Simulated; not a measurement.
This script for a formation energy from the elements of LuCd and its elements with the program through its Python package holds a mistake.

Script `lucd_formation.py`:
```python
"""Is LuCd bound against its elements, after relaxing atoms and volume at fixed cell shape."""

from collections import Counter
import warnings

import dft as az
import numpy as np

PHASES = {
    "LuCd": (
        [[3.64099005, 0.0, 0.0], [0.0, 3.64099005, 0.0], [0.0, 0.0, 3.64099005]],
        [
            ("Lu", [0.5, 0.5, 0.5]),
            ("Cd", [0.0, 0.0, 0.0]),
        ],
    ),
    "Lu": (
        [[3.5031, 0.0, 0.0], [-1.75155, 3.03377359, 0.0], [0.0, 0.0, 5.5509]],
        [
            ("Lu", [1 / 3, 2 / 3, 0.25]),
            ("Lu", [2 / 3, 1 / 3, 0.75]),
        ],
    ),
    "Cd": (
        [[2.97887, 0.0, 0.0], [-1.489435, 2.57977709, 0.0], [0.0, 0.0, 5.61765]],
        [
            ("Cd", [1 / 3, 2 / 3, 0.25]),
            ("Cd", [2 / 3, 1 / 3, 0.75]),
        ],
    ),
}


def build(vectors, sites):
    crystal = az.Crystal(lattice=az.Lattice.of(vectors))
    for symbol, position in sites:
        crystal = crystal.atom(symbol, position)
    return crystal


def ground_state(name, crystal):
    calc = (
        crystal.calculation()
        .functional("r2scan")
        .basis(45 * az.Ry)
        .scf(tolerance=1e-08)
        .kpoints(spacing=0.33)
        .occupations("fermi_dirac", width=0.1)
        .stress()
    )
    calc = calc.relax(force_tolerance=0.02, max_steps=30, fix_cell=["shape"])
    return calc.run()


def counts(outcome):
    return Counter(site.symbol for site in outcome.lattice.sites)

def formation_energy(outcome, mu):
    n = counts(outcome)
    return (outcome.report["energy_sigma0_ev"] - sum(k * mu[element] for element, k in n.items())) / sum(n.values())


def volume_per_atom(outcome):
    return abs(np.linalg.det(outcome.lattice.cell_ang)) / len(outcome.lattice.sites)

warnings.simplefilter("ignore")

phases = {name: build(*cell) for name, cell in PHASES.items()}

done = {}
for name, crystal in phases.items():
    done[name] = ground_state(name, crystal)
    print(f"{name}: {done[name].report['energy_sigma0_ev']:.4f} eV, {len(done[name].lattice.sites)} atoms")

# chemical potentials of the elements at zero temperature
references = {"Lu": "Lu", "Cd": "Cd"}
mu = {element: done[name].report["energy_sigma0_ev"] for element, name in references.items()}

target = done["LuCd"]
heat = formation_energy(target, mu)
rows = [(name, len(o.lattice.sites), volume_per_atom(o), formation_energy(o, mu)) for name, o in done.items()]
print("| phase | atoms | V (A^3/atom) | E_form (eV/atom) |")
print("| --- | --- | --- | --- |")
for row in rows:
    print(f"| {row[0]} | {row[1]:d} | {row[2]:.3f} | {row[3]:.4f} |")
```

Running `python lucd_formation.py` prints:
```text
LuCd: -23012.5670 eV, 2 atoms
Lu: -29487.4021 eV, 2 atoms
Cd: -16536.3375 eV, 2 atoms
| phase | atoms | V (A^3/atom) | E_form (eV/atom) |
| --- | --- | --- | --- |
| LuCd | 2 | 24.167 | 11505.5863 |
| Lu | 2 | 29.026 | 14743.7011 |
| Cd | 2 | 21.870 | 8268.1687 |
```

No error stopped it. What is wrong with the input all the same?

The fault: the references' energies are taken per cell, not per atom. The correction:

```diff
--- before
+++ after
@@ -76,3 +76,3 @@
 references = {"Lu": "Lu", "Cd": "Cd"}
-mu = {element: done[name].report["energy_sigma0_ev"] for element, name in references.items()}
+mu = {element: done[name].report["energy_sigma0_ev"] / len(done[name].lattice.sites) for element, name in references.items()}
```

The mended script runs so:

```console
$ python lucd_formation.py
LuCd: -23012.5670 eV, 2 atoms
Lu: -29487.4021 eV, 2 atoms
Cd: -16536.3375 eV, 2 atoms
| phase | atoms | V (A^3/atom) | E_form (eV/atom) |
| --- | --- | --- | --- |
| LuCd | 2 | 24.167 | -0.3486 |
| Lu | 2 | 29.026 | 0.0000 |
| Cd | 2 | 21.870 | 0.0000 |
```

Total energies depend on the potentials; only differences at equal settings carry meaning. For the metals among these phases the mesh is modest: differences between phases can be off by up to 40 meV an atom. The program warned that this SCF threshold is loose for forces or stresses. Atoms and volume are relaxed with the cell's shape held, which in cells of lower than cubic symmetry can hide stresses and shift volumes. The cells come from databases of deposited and of computed structures, and not all need be stable phases. The compound is the structure given, not necessarily its lowest; energies are at zero temperature, with no correction for gases. A semilocal functional's error on such energies is often 0.05 to 0.1 eV an atom, and 0.1 to 0.3 eV against gases such as O2 or F2. The script silences warnings, which a real study should read. Wall time of the script: 82 s on 1 thread of Arm Neoverse V1, with other jobs on the host, peak memory 0.64 GiB.
